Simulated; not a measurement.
# GaP: a line through a two-coordinate scan, part 2 of 2

Aim: follow the energy of GaP (P6_3mc, No. 186; 4 atoms in the cell) along one coordinate, equal normal strain along x, y and z, with the other held at amplitude of mode 4 (77 cm⁻¹) = −0.171 Å.

DFT PBE, scalar-relativistic, plane waves, PAW. Earlier steps stand in the parts before.

## Step 11: Point (−0.171 Å, 1.67 %)

File input.yaml:

```yaml
crystal:
  lattice:
    - [3.9463120309, 0.0, 0.0]
    - [-1.9731560154, 3.41760647, 0.0]
    - [0.0, 0.0, 6.5010495133]
  atoms:
    - { symbol: Ga, position: [0.6226114327, 0.3333333333, 0.4999502686] }
    - { symbol: Ga, position: [0.3773885673, 0.6666666667, 0.9999502686] }
    - { symbol: P, position: [0.7060889927, 0.3333333333, 0.8740497314] }
    - { symbol: P, position: [0.2939110073, 0.6666666667, 0.3740497314] }
basis:
  ecutwfc: 420
kpoints:
  mp_grid: { grid: [9, 9, 4] }
hamiltonian:
  xc: pbe
  pseudopotentials: { kind: paw, paw: { folder: soft_1 } }
scf:
  occupations: { method: gaussian, width: 0.05 }
output:
  forces: true
  stress: true
  eigenvalues: true
```

Run with:

```console
$ dft run input.yaml --threads 1 --pin off --max-ram 2048MiB --backend cpu --events-out ev --progress --plain --runs-dir out
```

The program printed (excerpt; [...] marks lines left out):

```text
Warning: RAYON_NUM_THREADS=1 ignored (pool sized by the plan → 1); use --threads N
[...]
Pseudopotentials: kind: paw
Pseudopotential: Ga, paw, valence charge 13, recommended cutoff 420 eV (normal), <dir>
Pseudopotential: P, paw, valence charge 5, recommended cutoff 420 eV (normal), <dir>
Functional definition: PBE
[...]
Crystal: 4 atoms, lattice volume = 87.679 Å³
Basis set: ecut = 420 eV, 1761 PW (Γ), exchange–correlation on 54×54×90 points (8 copies of the dense FFT grid, shifted against one another)
Bands: 22, of which v1, the nominal top of the filled ones, is band 18 counted from 1 (17 counted from 0)
Symmetry: 2 space group operations
Space group: P21 (ITA 4), of the structure as read, at distance tolerance 4.4e-5 Å
k-points: 123 of 324 (time reversal used)
[...]
SCF iter   1: F=—  HF=-9079.239412 eV  |F-HF|=—  |Δ(HF+E_count)|=         —  Δρ=4.34e-2  dr2=1.31e0  ethr=3.10e-3  ⟨swp⟩=6.8  Hψ=14338  notcnv=0
[...]
SCF iter   8: F=-9078.976373 eV  HF=-9078.976373 eV  |F-HF|=6.97e-8  |Δ(HF+E_count)|=   4.59e-6  Δρ=6.01e-6  dr2=3.07e-8  ethr=2.78e-10  ⟨swp⟩=6.1  Hψ=16166  notcnv=0
[...]
SCF converged after 8 iterations
Free energy (F): -9078.976373 eV
[...]
E sigma→0 (E₀):  -9078.976373 eV
Fermi energy:    6.806171 eV
[...]
--- Forces (eV/Å), atoms counted from 1 ---
  atom   1  Ga     0.26464334    -0.02310911     0.06399114
  atom   2  Ga    -0.26464334     0.02310911     0.06399114
  atom   3  P     -0.15755657    -0.00429832    -0.06399978
  atom   4  P      0.15755657     0.00429832    -0.06399978
[...]
--- Stress (GPa, compression-positive) ---
       -3.623776       0.485763       0.000000
        0.485763      -3.237412       0.000000
        0.000000       0.000000      -3.920642
  P = ⅓ Tr σ = -3.5939 GPa (-35.939 kbar)
--- Band table (eV; the first three rows and the last of 123) ---
[... band rows left out ...]
[...]
```

It took 22 s on 1 thread of Intel Xeon Platinum 8259CL at 2.50GHz (Skylake/Cascade Lake), shared host; peak memory 0.51 GiB.

That is 116 meV from the zero.

## Step 12: Changing settings: mixing.algorithm anderson, mixing.beta 0.7, mixing.ndim 8

input.yaml, as its differences from that of step 11:

```diff
@@ -19,5 +19,6 @@
   occupations: { method: gaussian, width: 0.05 }
+  mixing: { algorithm: anderson, beta: 0.7, ndim: 8 }
 output:
   forces: true
+  eigenvalues: true
   stress: true
-  eigenvalues: true
```

Run with:

```console
$ dft run input.yaml --threads 1 --pin off --max-ram 2048MiB --backend cpu --events-out ev --progress --plain --runs-dir out
```

The program printed (excerpt; [...] marks lines left out):

```text
Warning: RAYON_NUM_THREADS=1 ignored (pool sized by the plan → 1); use --threads N
[...]
[... 4 set-up lines as earlier in the session ...]
[...]
Crystal: 4 atoms, lattice volume = 87.679 Å³
Basis set: ecut = 420 eV, 1761 PW (Γ), exchange–correlation on 54×54×90 points (8 copies of the dense FFT grid, shifted against one another)
Bands: 22, of which v1, the nominal top of the filled ones, is band 18 counted from 1 (17 counted from 0)
[... 2 set-up lines as earlier in the session ...]
k-points: 123 of 324 (time reversal used)
[...]
SCF iter   1: F=—  HF=-9079.239412 eV  |F-HF|=—  |Δ(HF+E_count)|=         —  Δρ=4.34e-2  dr2=1.31e0  ethr=3.10e-3  ⟨swp⟩=6.8  Hψ=14338  notcnv=0
[...]
SCF converged after 9 iterations
Stability not checked: this state was not tested for a lower state beside it, because the mixer in use, unlike msr1, does not test its closes by its own steps (another_mixer; see scf.mixing.algorithm and scf.lower_state_search)
Free energy (F): -9078.976373 eV
[...]
E sigma→0 (E₀):  -9078.976373 eV
Fermi energy:    6.806208 eV
[...]
--- Forces (eV/Å), atoms counted from 1 ---
  atom   1  Ga     0.26462898    -0.02310843     0.06399231
  atom   2  Ga    -0.26462898     0.02310843     0.06399231
  atom   3  P     -0.15756372    -0.00429734    -0.06399819
  atom   4  P      0.15756372     0.00429734    -0.06399819
[...]
--- Stress (GPa, compression-positive) ---
       -3.623909       0.485807       0.000000
        0.485807      -3.237552       0.000000
        0.000000       0.000000      -3.920722
  P = ⅓ Tr σ = -3.5941 GPa (-35.941 kbar)
--- Band table (eV; the first three rows and the last of 123) ---
[... band rows left out ...]
[...]
```

Run time: 27 s. Hardware: 1 thread of Intel Xeon Platinum 8259CL at 2.50GHz (Skylake/Cascade Lake), shared host; peak memory 0.5 GiB.

```
    run     ending  energy change  pressure (GPa)  gap (eV)  force (eV/Å)  cycles  time
step 11  converged              0            -3.6      1.08          0.27       8  22 s
variant  converged   0.0 meV/atom            -3.6      1.08          0.27       9  27 s
```

With the changed mixing the energy agrees within 0.5 meV/atom. Cost: 9 SCF cycles against 8.

## Step 13: Grid point (−0.171 Å, 2.50 %)

input.yaml, as its differences from that of step 11:

```diff
@@ -2,5 +2,5 @@
   lattice:
-    - [3.9463120309, 0.0, 0.0]
-    - [-1.9731560154, 3.41760647, 0.0]
-    - [0.0, 0.0, 6.5010495133]
+    - [3.9785284073, 0.0, 0.0]
+    - [-1.9892642036, 3.4455066704, 0.0]
+    - [0.0, 0.0, 6.5541219152]
   atoms:
```

Run with:

```console
$ dft run input.yaml --threads 1 --pin off --max-ram 2048MiB --backend cpu --events-out ev --progress --plain --runs-dir out
```

The program printed (excerpt; [...] marks lines left out):

```text
Warning: RAYON_NUM_THREADS=1 ignored (pool sized by the plan → 1); use --threads N
[...]
[... 4 set-up lines as earlier in the session ...]
[...]
Crystal: 4 atoms, lattice volume = 89.844 Å³
Basis set: ecut = 420 eV, 1761 PW (Γ), exchange–correlation on 54×54×90 points (8 copies of the dense FFT grid, shifted against one another)
Bands: 22, of which v1, the nominal top of the filled ones, is band 18 counted from 1 (17 counted from 0)
[... 1 set-up line as earlier in the session ...]
Space group: P21 (ITA 4), of the structure as read, at distance tolerance 4.5e-5 Å
k-points: 123 of 324 (time reversal used)
[...]
SCF iter   1: F=—  HF=-9079.169979 eV  |F-HF|=—  |Δ(HF+E_count)|=         —  Δρ=4.25e-2  dr2=1.28e0  ethr=3.10e-3  ⟨swp⟩=6.8  Hψ=14314  notcnv=0
[...]
SCF iter   8: F=-9078.918359 eV  HF=-9078.918359 eV  |F-HF|=7.32e-8  |Δ(HF+E_count)|=   4.63e-6  Δρ=6.07e-6  dr2=3.12e-8  ethr=2.78e-10  ⟨swp⟩=6.2  Hψ=16051  notcnv=0
[...]
SCF converged after 8 iterations
Free energy (F): -9078.918359 eV
[...]
E sigma→0 (E₀):  -9078.918359 eV
Fermi energy:    6.430875 eV
[...]
--- Forces (eV/Å), atoms counted from 1 ---
  atom   1  Ga     0.26139544    -0.02270563     0.04966148
  atom   2  Ga    -0.26139544     0.02270563     0.04966148
  atom   3  P     -0.17436226    -0.00443821    -0.04966946
  atom   4  P      0.17436226     0.00443821    -0.04966946
[...]
--- Stress (GPa, compression-positive) ---
       -5.013277       0.520912       0.000000
        0.520912      -4.630882       0.000000
        0.000000       0.000000      -5.230334
  P = ⅓ Tr σ = -4.9582 GPa (-49.582 kbar)
--- Band table (eV; the first three rows and the last of 123) ---
[... band rows left out ...]
[...]
```

It took 25 s on 1 thread of Intel Xeon Platinum 8259CL at 2.50GHz (Skylake/Cascade Lake), shared host; peak memory 0.51 GiB.

That is 174 meV from the zero.

## Step 14: Results

This closing draws on all 2 parts.

| equal normal strain along x, y and z (%) | step | energy (meV) | slope (meV per %) | pressure (GPa) | band gap on the k-mesh (eV) | largest force on an atom (eV/Å) |
| --- | --- | --- | --- | --- | --- | --- |
| −2.50 | 3 | 173 | −97 | 6.5 | 1.38 | 0.313 |
| −1.67 | 4 | 108 | −61 | 4.0 | 1.41 | 0.304 |
| −0.83 | 5 | 72 | −27 | 1.7 | 1.36 | 0.295 |
| 0.00 | 6 | 62 | 4 | −0.3 | 1.29 | 0.287 |
| 0.83 | 8 | 78 | 32 | −2.0 | 1.22 | 0.280 |
| 1.67 | 11 | 116 | 58 | −3.6 | 1.08 | 0.273 |
| 2.50 | 13 | 174 | 81 | −5.0 | 0.90 | 0.267 |

Energies count from the relaxed high-symmetry cell. Slopes come from the forces (and the stress, where the cell changes), not from differences of energies.

```
                                                                                          run        outcome
                   step 7, run with mp_grid.grid [6, 6, 3], ecutwfc left out (against step 6)  +5.6 meV/atom
                                                   step 9, run with xc lda+u (against step 8)        refused
step 12, run with mixing.algorithm anderson, mixing.beta 0.7, mixing.ndim 8 (against step 11)   0.0 meV/atom
```

What this shows: Along the line the energy is lowest at 0.00 %, 62 meV from the zero. A fit to energies and slopes at the lowest point and its two neighbours puts the minimum at −0.112 %, with a curvature of about 36 meV per %². The highest point computed, at 2.50 %, lies 111 meV above the lowest. This is one cut through a surface in two coordinates; the map's lowest point lies off it. With the other coordinates free, the energies away from the reference would be the same or lower.

The gaps are Kohn-Sham values of a semilocal functional, not quasiparticle or optical gaps. Such gaps usually fall short of the measured ones.
